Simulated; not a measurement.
# RaF2 (Fm-3m): levels without and with spin-orbit coupling, by script

Wanted for RaF2 (Fm-3m): the levels without and with spin-orbit coupling.

All numbers are computed with an electronic-structure code through its Python package. The levels of theory stand in the script.

### 1 The structure

Symmetry: Fm-3m, No. 225, cubic system. Conventional cell: a = 6.368 Å, b = 6.368 Å, c = 6.368 Å, α = 90.00°, β = 90.00°, γ = 90.00°. Ra (site symmetry m-3m) has 8 F at 2.76 Å as nearest neighbours. F (site symmetry -43m) is surrounded by 4 Ra at 2.76 Å.

The script holds or builds the structure itself.

### 2 Script

Contents of soc_raf2.py:

```python
"""What spin-orbit coupling does to the bands of RaF2."""

import dft as az

raf2 = (
    az.Lattice.fcc(6.368)
    .space_group(225)
    .atom("Ra", (0.0, 0.0, 0.0))
    .atom("F", (0.25, 0.75, 0.75))
    .primitive()
)

setup = (
    raf2.calculation()
    .basis(540)
    .scf(tolerance=1e-09, self_checks="high")
    .accuracy("low")
    .mixing("msr1")
    .initial_density(normalization="cell")
    .kpoints(mesh=(4, 4, 4), shift=0.5)
    .functional(az.Functional.PBESOL)
    .occupations("fixed")
    .band_table()
)
for label, variant in (("scalar-relativistic", setup), ("spin-orbit", setup.spin(soc=True))):
    rep = variant.run(threads=1, pin="off").report
    zero = rep["band_edges_ev"][0] if rep.get("band_edges_ev") else rep["fermi_energy_ev"]
    near = [round(e - zero, 3) for e in rep["eigenvalues_ev"][0] if abs(e - zero) < 2]
    print(label)
    print("  band edges (eV):", [round(e, 3) for e in rep.get("band_edges_ev") or []] or "none reported")
    print("  levels at k =", rep["kpoints_frac"][0], "within 2 eV of the zero:", near)
```

### 3 What the engine is handed

The package turns the script's settings into the engine's input (first run):

```yaml
crystal:
  lattice:
    bravais: fcc
    a: 6.368
  space_group: 225
  atoms:
    - { symbol: Ra, position: [0.0, 0.0, 0.0] }
    - { symbol: F, position: [0.25, 0.75, 0.75] }
  reduce_to_primitive: true
accuracy: low
basis:
  ecutwfc: 540.0
kpoints:
  mp_grid:
    grid: [4, 4, 4]
    shift: [0.5, 0.5, 0.5]
hamiltonian:
  xc: pbesol
scf:
  self_checks: high
  convergence:
    dr2_threshold: 1.0e-09
  mixing:
    algorithm: msr1
  occupations:
    method: fixed
  initial_density:
    normalization: cell
output:
  eigenvalues: true
```

### 4 Launch

The run is started by

```bash
> python soc_raf2.py
```

Output:

```text
DeckWarning: crystal.symmetry: narrowed to the stabiliser of the k-point mesh — unitary ops 48 → 12; excluded 36 operations that carry a point of the 4×4×4 mesh (shift [0.5, 0.5, 0.5]) off the mesh (the run samples exactly the mesh kpoints.mp_grid names, as under crystal.symmetry.detect: false, and its converged state [...]
scalar-relativistic
  band edges (eV): [4.632, 11.004]
  levels at k = [0.125, 0.125, 0.125] within 2 eV of the zero: [-1.382, -1.382, -1.275, -0.26, -0.145, -0.145]
DeckWarning: crystal.symmetry: narrowed to the stabiliser of the k-point mesh — unitary ops 48 → 12, anti-unitary 48 → 12; excluded 72 operations that carry a point of the 4×4×4 mesh (shift [0.5, 0.5, 0.5]) off the mesh (the run samples exactly the mesh kpoints.mp_grid names, as under crystal.symmetry.detect: false, [...]
spin-orbit
  band edges (eV): [4.817, 10.982]
  levels at k = [0.125, 0.125, 0.125] within 2 eV of the zero: [-1.61, -1.61, -1.576, -1.576, -1.48, -1.48, -0.586, -0.586, -0.312, -0.312, -0.224, -0.224]
```

(Warnings from the package without file and line, shortened.)

It took 28 s on 1 thread of Arm Neoverse N1, shared host; peak memory 0.8 GiB.

### 5 Inputs of later runs

The engine's inputs for the other runs:

Run 2, against run 1:

```diff
@@ -18,0 +19,3 @@
+magnetization:
+  noncollinear: true
+  spin_orbit: true
```

### 6 The runs side by side

The 2 runs, in the order started:

| run | spin-orbit | energy (eV/atom) | gap on the mesh (eV) | iterations in all | CPU time (s) |
| --- | --- | --- | --- | --- | --- |
| 1 | not set | -5597.3472 | 6.37 | 10 | 4 |
| 2 | yes | -5598.9175 | 6.17 | 10 | 22 |

Totals under unlike functionals or potentials can't be compared directly.

### 7 Results

| quantity | value |
| --- | --- |
| runs compared | 2 |
| gap on the mesh | 6.17 (with spin-orbit coupling) to 6.37 eV (without spin-orbit coupling) |

What this shows: The gap on the mesh runs from 6.17 eV (with spin-orbit coupling) to 6.37 eV (without spin-orbit coupling). The dearest, run 2 (with spin-orbit coupling), took some 5.4 times as long as run 1 (without spin-orbit coupling). Reading the output:
- Energy and stress may still move on a finer k-point mesh.
- Gaps and levels are Kohn-Sham values on a finite set of k-points.
- With spin-orbit coupling each level holds one electron and, with inversion or at time-reversal points, comes in pairs; a window in energy can cut a split set.
